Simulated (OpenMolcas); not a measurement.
**Pt⁵⁺ among point charges: CASSCF and CASPT2 levels and susceptibility**

Aim: the splitting of the states of Pt⁵⁺ in the field of 4 point charges, its lowest levels with spin-orbit coupling and its magnetic susceptibility.

Method: state-averaged CASSCF and CASPT2, spin-orbit coupling by RASSI with atomic mean-field integrals. Code: OpenMolcas 26.06.

## Step 1: The system

| Property | Result |
| --- | --- |
| Species | Pt⁵⁺ (platinum, Z = 78, 73 electrons) |
| Basis | ANO-RCC-VDZP [7s6p4d2f], 59 functions |
| Scalar Hamiltonian | DKH2, point nucleus |
| Inactive shells | 1s 2s 2p 3s 3p 3d 4s 4p 4d 4f 5s 5p |
| Active space | 5 electrons in 5 orbitals (5d) |
| Some configurations of this space | 5d5 |
| Orbitals | optimised for each spin and parity, averaged over all roots |

Outer shells as boxes (Hund's rule):

5d5
```
5d [↑ ][↑ ][↑ ][↑ ][↑ ]
```

The ion sits among 4 point charges of -2 e arranged as a square (D4h), 1.84 Å from the ion.

The work runs as a chain of OpenMolcas steps in one folder; each step below is one input file. Labels, J, g values, rates, χT and fits are worked out afterwards by a script from the matrices that RASSI stores. The input lists half of the charges; inversion (Group=XYZ) makes the rest.

## Step 2: GATEWAY and SEWARD: basis and integrals

Contents of a.inp:

```
&GATEWAY
Coord
1

Pt 0.0 0.0 0.0
Basis=ANO-RCC-VDZP
Group=XYZ
NoMove
AngMom=0.0 0.0 0.0
AMFI
XField
2 Angstrom 0
1.840000 0.000000 0.000000 -2.000000
0.000000 1.840000 0.000000 -2.000000
&SEWARD
```

On the command line:

```
> OMP_NUM_THREADS=1 MOLCAS_MEM=1689 MOLCAS_PROJECT=a pymolcas a.inp > a.log
```

The log of the run:

```text
Basis set label: PT.ANO-RCC...7S6P4D2F.

      Electronic valence basis set:
      ------------------
      Associated Effective Charge  78.000000 au
      Associated Actual Charge     78.000000 au
      Nuclear Model: Point charge

      Shell  nPrim  nBasis  Cartesian Spherical Contaminant
         s      24       7        X
         p      21       6        X
         d      15       4                 X
         f      11       2                 X
                  Relativistic Douglas-Kroll-Hess integrals:
                    - DKH order of Hamiltonian: 2
                    - DKH order of Properties : 0
                  Atomic mean-field integrals
```

## Step 3: Reference wave functions, sextets of even parity, 1 root

Contents of a.inp:

```
&RASSCF
FileOrb=start.orb
Symmetry=1
Spin=6
nActEl=5 0 0
Inactive=15 19
Ras2=5 0
CIRoot=1 1 1
SDav=1
CIMx=300
Iter=120 100
PrWF=0.3
OrbListing=Nothing
MaxOrb=0
>>> COPY $Project.JobIph JOB001
```

On the command line:

```
> OMP_NUM_THREADS=1 MOLCAS_MEM=1689 MOLCAS_PROJECT=a pymolcas a.inp > a.log
```

start.orb holds the contracted functions of the basis, ordered by shell, or the orbitals of the step before.

The log of the run, shortened:

```text
[...]
      Number of active orbitals                  5
[...]
      Spin quantum number                      2.5
[...]
      Active orbitals                            5   0
[...]
      Number of CSFs                             1
      Number of root(s) required                 1
[...]
      Convergence after  8 iterations
[...]
      Natural orbitals and occupation numbers for root  1
      sym 1:   1.000000   1.000000   1.000000   1.000000   1.000000
::    RASSCF root number  1 Total energy: -18401.84207519
```

## Step 4: Reference wave functions, quartets of even parity, 24 roots

Contents of a.inp:

```
&RASSCF
FileOrb=start.orb
Symmetry=1
Spin=4
nActEl=5 0 0
Inactive=15 19
Ras2=5 0
CIRoot=24 24 1
SDav=24
CIMx=300
Iter=120 100
PrWF=0.3
OrbListing=Nothing
MaxOrb=0
>>> COPY $Project.JobIph JOB002
```

On the command line:

```
> OMP_NUM_THREADS=1 MOLCAS_MEM=1689 MOLCAS_PROJECT=a pymolcas a.inp > a.log
```

The log of the run, shortened:

```text
[...]
      Number of active orbitals                  5
[...]
      Spin quantum number                      1.5
[...]
      Active orbitals                            5   0
[...]
      Number of CSFs                            24
      Number of root(s) required                24
[...]
      Convergence after  7 iterations
[...]
      Natural orbitals and occupation numbers for root  1
      sym 1:   1.955756   1.000000   1.000000   1.000000   0.044244
      Natural orbitals and occupation numbers for root  2
      sym 1:   1.004114   1.948942   1.007510   0.995379   0.044056
      Natural orbitals and occupation numbers for root  3
      sym 1:   1.004114   0.995379   1.007510   1.948942   0.044056
::    RASSCF root number  1 Total energy: -18401.79720585
::    RASSCF root number  2 Total energy: -18401.78602662
::    RASSCF root number  3 Total energy: -18401.78602662
[...]
::    RASSCF root number 21 Total energy: -18401.55079492
::    RASSCF root number 22 Total energy: -18401.53498401
::    RASSCF root number 23 Total energy: -18401.53498401
::    RASSCF root number 24 Total energy: -18401.50217126
```

## Step 5: CASSCF: doublets of even parity, 75 roots

Contents of a.inp:

```
&RASSCF
FileOrb=start.orb
Symmetry=1
Spin=2
nActEl=5 0 0
Inactive=15 19
Ras2=5 0
CIRoot=75 75 1
SDav=75
CIMx=300
Iter=120 100
PrWF=0.3
OrbListing=Nothing
MaxOrb=0
>>> COPY $Project.JobIph JOB003
```

The log of the run, shortened:

```text
[...]
      Number of active orbitals                  5
[...]
      Spin quantum number                      0.5
[...]
      Active orbitals                            5   0
[...]
      Number of CSFs                            75
      Number of root(s) required                75
[...]
      Convergence after  7 iterations
[...]
      Natural orbitals and occupation numbers for root  1
      sym 1:   0.273288   1.790658   1.790658   1.028075   0.117321
      Natural orbitals and occupation numbers for root  2
      sym 1:   0.108408   1.620181   1.537256   1.224716   0.509438
      Natural orbitals and occupation numbers for root  3
      sym 1:   0.108408   1.537256   1.620181   1.224716   0.509438
::    RASSCF root number  1 Total energy: -18401.72642935
::    RASSCF root number  2 Total energy: -18401.72223216
::    RASSCF root number  3 Total energy: -18401.72223216
[...]
::    RASSCF root number 27 Total energy: -18401.64523508
::    RASSCF root number 28 Total energy: -18401.64523508
::    RASSCF root number 29 Total energy: -18401.63590175
::    RASSCF root number 30 Total energy: -18401.62868585
```

## Step 6: RASSI: spin-orbit coupling between the states

Contents of a.inp:

```
&RASSI
NrOfJobIphs=3 1 24 75
1
1 2 3 4 5 6 7 8 9 10 11 12 13 14 15 16 17 18 19 20 21 22 23 24
1 2 3 4 5 6 7 8 9 10 11 12 13 14 15 16 17 18 19 20 21 22 23 24 25 26 27
28 29 30 31 32 33 34 35 36 37 38 39 40 41 42 43 44 45 46 47 48 49 50 51
52 53 54 55 56 57 58 59 60 61 62 63 64 65 66 67 68 69 70 71 72 73 74 75
IphNames
JOB001
JOB002
JOB003
EJob
SpinOrbit
DIPRint=1.0
SOCoupling=1000.0
Subsets=2
Property=9
'ANGMOM' 1 'ANGMOM' 2 'ANGMOM' 3 'MLTPL  1' 1 'MLTPL  1' 2 'MLTPL  1' 3
'AMFI' 1 'AMFI' 2 'AMFI' 3
SOProperty=3
'ANGMOM' 1 'ANGMOM' 2 'ANGMOM' 3
```

On the command line:

```
> OMP_NUM_THREADS=1 MOLCAS_MEM=1689 MOLCAS_PROJECT=a pymolcas a.inp > a.log
```

The log of the run:

```text
SPIN-FREE ENERGIES:
  (Shifted by EMIN (a.u.) =     -18401.8420751878)

 SF State       Relative EMIN(au)   Rel lowest level(eV)    D:o, cm**(-1)      L_eff

     1             0.0000000000        0.0000000000              0.0000         0.0
     2             0.0448693425        1.2209570104           9847.6824         3.2
     3             0.0560485690        1.5251592608          12301.2390         3.1
     4             0.0560485690        1.5251592608          12301.2390         3.1
     5             0.0864076017        2.3512706237          18964.2765         3.3
     6             0.0983295905        2.6756844673          21580.8506         2.9
     7             0.0983295905        2.6756844673          21580.8506         2.9
     8             0.0991713957        2.6985911536          21765.6055         3.2
    26             0.1156458408        3.1468836427          25381.3283         4.3
    27             0.1198430277        3.2610949168          26302.5043         4.4
    28             0.1198430277        3.2610949168          26302.5043         4.4
    29             0.1228750746        3.3436011161          26967.9617         4.6
    30             0.1236920139        3.3658311652          27147.2591         4.2
    31             0.1259364812        3.4269062316          27639.8628         4.8
    32             0.1259364812        3.4269062316          27639.8628         4.8
     9             0.1260371832        3.4296464725          27661.9643         3.6
    10             0.1260371832        3.4296464725          27661.9643         3.6
    33             0.1275057443        3.4696080564          27984.2762         5.1
    34             0.1290466878        3.5115392666          28322.4742         4.2
    11             0.1330545088        3.6205976307          29202.0893         4.0
    12             0.1353064548        3.6818762020          29696.3343         3.9
    35             0.1415503471        3.8517811671          31066.7102         3.1
    36             0.1415503471        3.8517811671          31066.7102         3.1
    13             0.1507570081        4.1023071772          33087.3388         3.1
    14             0.1521336974        4.1397688016          33389.4872         3.0
    37             0.1525961387        4.1523524702          33490.9813         3.2
    15             0.1588500206        4.3225292648          34863.5497         2.1
    38             0.1599747758        4.3531354142          35110.4049         4.9
    39             0.1599747758        4.3531354142          35110.4049         4.9
    40             0.1645816624        4.4784951839          36121.4997         4.1
    41             0.1679131256        4.5691489154          36852.6713         4.6
    42             0.1694530863        4.6110533808          37190.6536         5.4
    43             0.1694911135        4.6120881558          37198.9997         5.1
    44             0.1694911135        4.6120881558          37198.9997         5.1
    45             0.1741814274        4.7397180972          38228.4046         5.2
    46             0.1751710825        4.7666479861          38445.6088         4.4
    47             0.1775755025        4.8320755874          38973.3180         4.7
    48             0.1848664743        5.0304730366          40573.5013         5.3
    16             0.1859540787        5.0600682594          40812.2029         2.3
    17             0.1930262410        5.2525115998          42364.3631         2.0
Eigenvalues of complex Hamiltonian:
   -----------------------------------
  (Shifted by EMIN (a.u.) =     -18401.8420751878)

 SO State       Relative EMIN(au)   Rel lowest level(eV)    D:o, cm**(-1)     J-value

     1            -0.0385467748        0.0000000000              0.0000         2.5
     2            -0.0385467748        0.0000000000              0.0000         2.5
     3            -0.0323178776        0.1694969270           1367.0849         2.2
     4            -0.0323178776        0.1694969270           1367.0849         2.2
     5            -0.0255747055        0.3529879880           2847.0401         1.3
     6            -0.0255747055        0.3529879880           2847.0401         1.3
     7             0.0008866733        1.0730387875           8654.6415         2.8
     8             0.0008866733        1.0730387875           8654.6415         2.8
     9             0.0106206222        1.3379130304          10790.9963         3.4
    10             0.0106206222        1.3379130304          10790.9963         3.4
    11             0.0137763498        1.4237847534          11483.5985         2.6
    12             0.0137763498        1.4237847534          11483.5985         2.6
    13             0.0303227002        1.8740338828          15115.1026         2.6
    14             0.0303227002        1.8740338828          15115.1026         2.6
    15             0.0393143170        2.1187082413          17088.5344         3.1
    16             0.0393143170        2.1187082413          17088.5344         3.1
    17             0.0394123948        2.1213770743          17110.0600         2.9
    18             0.0394123948        2.1213770743          17110.0600         2.9
    19             0.0617951744        2.7304435359          22022.5123         3.5
    20             0.0617951744        2.7304435359          22022.5123         3.5
    21             0.0633978806        2.7740553920          22374.2656         1.9
    22             0.0633978806        2.7740553920          22374.2656         1.9
    23             0.0635565920        2.7783741494          22409.0988         3.0
    24             0.0635565920        2.7783741494          22409.0988         3.0
    25             0.0711376998        2.9846666040          24072.9596         2.9
    26             0.0711376998        2.9846666040          24072.9596         2.9
    27             0.0752352613        3.0961669322          24972.2704         2.8
    28             0.0752352613        3.0961669322          24972.2704         2.8
    29             0.0762586809        3.1240155975          25196.8851         2.6
    30             0.0762586809        3.1240155975          25196.8851         2.6
    31             0.0790994011        3.2013155331          25820.3511         3.2
    32             0.0790994011        3.2013155331          25820.3511         3.2
    33             0.0836973162        3.3264311763          26829.4768         3.8
    34             0.0836973162        3.3264311763          26829.4768         3.8
    35             0.0874353184        3.4281473972          27649.8735         4.6
    36             0.0874353184        3.4281473972          27649.8735         4.6
    37             0.0905078971        3.5117565225          28324.2265         3.5
    38             0.0905078971        3.5117565225          28324.2265         3.5
    39             0.0959099461        3.6587537657          29509.8393         2.3
    40             0.0959099461        3.6587537657          29509.8393         2.3
    41             0.0980966879        3.7182580421          29989.7736         2.5
Weights of the five most important spin-orbit-free states for each spin-orbit state.

 SO State  Total energy (au)           Spin-free states, spin, and weights
 -------------------------------------------------------------------------------------------------------
    1        -0.038547       1 2.5  0.5440    3 1.5  0.0662    4 1.5  0.0662    8 1.5  0.0632   16 1.5  0.0412
    2        -0.038547       1 2.5  0.5440    3 1.5  0.0662    4 1.5  0.0662    8 1.5  0.0632   16 1.5  0.0412
    3        -0.032318       1 2.5  0.6830    8 1.5  0.0507    4 1.5  0.0468    3 1.5  0.0468   16 1.5  0.0235
    4        -0.032318       1 2.5  0.6830    8 1.5  0.0507    4 1.5  0.0468    3 1.5  0.0468   16 1.5  0.0235
    5        -0.025575       1 2.5  0.8195    4 1.5  0.0302    3 1.5  0.0302   17 1.5  0.0248   18 1.5  0.0248
    6        -0.025575       1 2.5  0.8195    4 1.5  0.0302    3 1.5  0.0302   17 1.5  0.0248   18 1.5  0.0248
    7         0.000887       2 1.5  0.3941    1 2.5  0.2308    5 1.5  0.1095    4 1.5  0.0285    3 1.5  0.0285
    8         0.000887       2 1.5  0.3941    1 2.5  0.2308    5 1.5  0.1095    4 1.5  0.0285    3 1.5  0.0285
    9         0.010621       2 1.5  0.4315    1 2.5  0.1348    4 1.5  0.1224    3 1.5  0.1224   33 0.5  0.0261
   10         0.010621       2 1.5  0.4315    1 2.5  0.1348    4 1.5  0.1224    3 1.5  0.1224   33 0.5  0.0261
   11         0.013776       3 1.5  0.2891    4 1.5  0.2891    2 1.5  0.0760    6 1.5  0.0720    7 1.5  0.0720
   12         0.013776       3 1.5  0.2891    4 1.5  0.2891    2 1.5  0.0760    6 1.5  0.0720    7 1.5  0.0720
```

These steps took 22 s in all on 1 thread of Arm Neoverse V2, shared host.

States without spin-orbit coupling:

```csv
state,degeneracy,E (cm-1),free-ion L (%)
6A1,1,0,S (100)
4B1,1,9848,F (38)
4E,2,12301,G (42)
4B2,1,18964,G (48)
4E,2,21581,G (37)
4A2,1,21766,G (64)
2A1,1,25381,G (43)
2E,2,26303,G (35)
2A2,1,26968,H (31)
2A1,1,27147,G (34)
2E,2,27640,I (33)
4E,2,27662,G (80)
2B2,1,27984,I (46)
2B1,1,28322,G (33)
4A1,1,29202,G (100)
4A1,1,29696,G (95)
2E,2,31067,F (61)
4B1,1,33087,G (50)
4B2,1,33389,D (55)
2B2,1,33491,F (46)
4A1,1,34864,D (95)
2E,2,35110,I (51)
2A2,1,36121,F (61)
2A1,1,36853,I (46)
```

With spin-orbit coupling:

| E (cm-1) | Degeneracy | Label | 2S+1 | g |
| --- | --- | --- | --- | --- |
| 0.0 | 2 | E1/2 | 6 | 1.64 5.22 5.22 |
| 1367 | 2 | E3/2 | 6 | 2.12 2.12 4.46 |
| 2847 | 2 | E3/2 | 6 | 2.12 2.12 8.48 |
| 8655 | 2 | E1/2 | 4 | 0.87 2.54 2.54 |
| 10791 | 2 | E3/2 | 4 | 0.06 4.41 4.41 |
| 11484 | 2 | E1/2 | 4 | 2.29 2.29 3.36 |
| 15115 | 2 | E3/2 | 4 | 0.20 0.20 1.09 |
| 17089 | 2 | E3/2 | 4 | 0.79 2.72 2.72 |
| 17110 | 2 | E1/2 | 4 | 0.56 0.56 5.49 |
| 22023 | 2 | E1/2 | 4 | 0.04 2.96 2.96 |
| 22374 | 2 | E3/2 | 4 | 0.28 0.28 1.58 |
| 22409 | 2 | E3/2 | 4 | 2.83 2.83 3.26 |
| 24073 | 2 | E1/2 | 4 | 2.21 2.21 4.30 |
| 24972 | 2 | E1/2 | 4 | 1.11 1.11 2.33 |
| 25197 | 2 | E1/2 | 4 | 0.05 0.05 5.23 |
| 25820 | 2 | E3/2 | 4 | 0.74 2.12 2.12 |
| 26829 | 2 | E3/2 | 2 | 0.40 2.66 2.66 |
| 27650 | 2 | E1/2 | 2 | 0.51 4.49 4.49 |
| 28324 | 2 | E1/2 | 4 | 1.64 1.64 1.75 |
| 29510 | 2 | E3/2 | 4 | 1.63 1.63 4.07 |
| 29990 | 2 | E1/2 | 4 | 1.50 1.54 1.54 |
| 30173 | 2 | E3/2 | 4 | 0.24 1.33 1.33 |
| 32064 | 2 | E1/2 | 2 | 1.02 2.93 2.93 |
| 32824 | 2 | E3/2 | 4 | 1.27 1.27 1.85 |

The table of states holds 24 of 76 computed; the rest, higher up, is left out. Principal g values are given for doublets only; a zero marks a field direction without first-order Zeeman splitting.

Powder χT (cm³ K/mol): 1.79 at 2 K, 1.79 at 5 K, 1.80 at 10 K, 1.82 at 20 K, 1.86 at 50 K, 1.94 at 100 K, 2.02 at 150 K, 2.10 at 200 K, 2.18 at 250 K, 2.26 at 300 K.

[end of part 1 of 2]
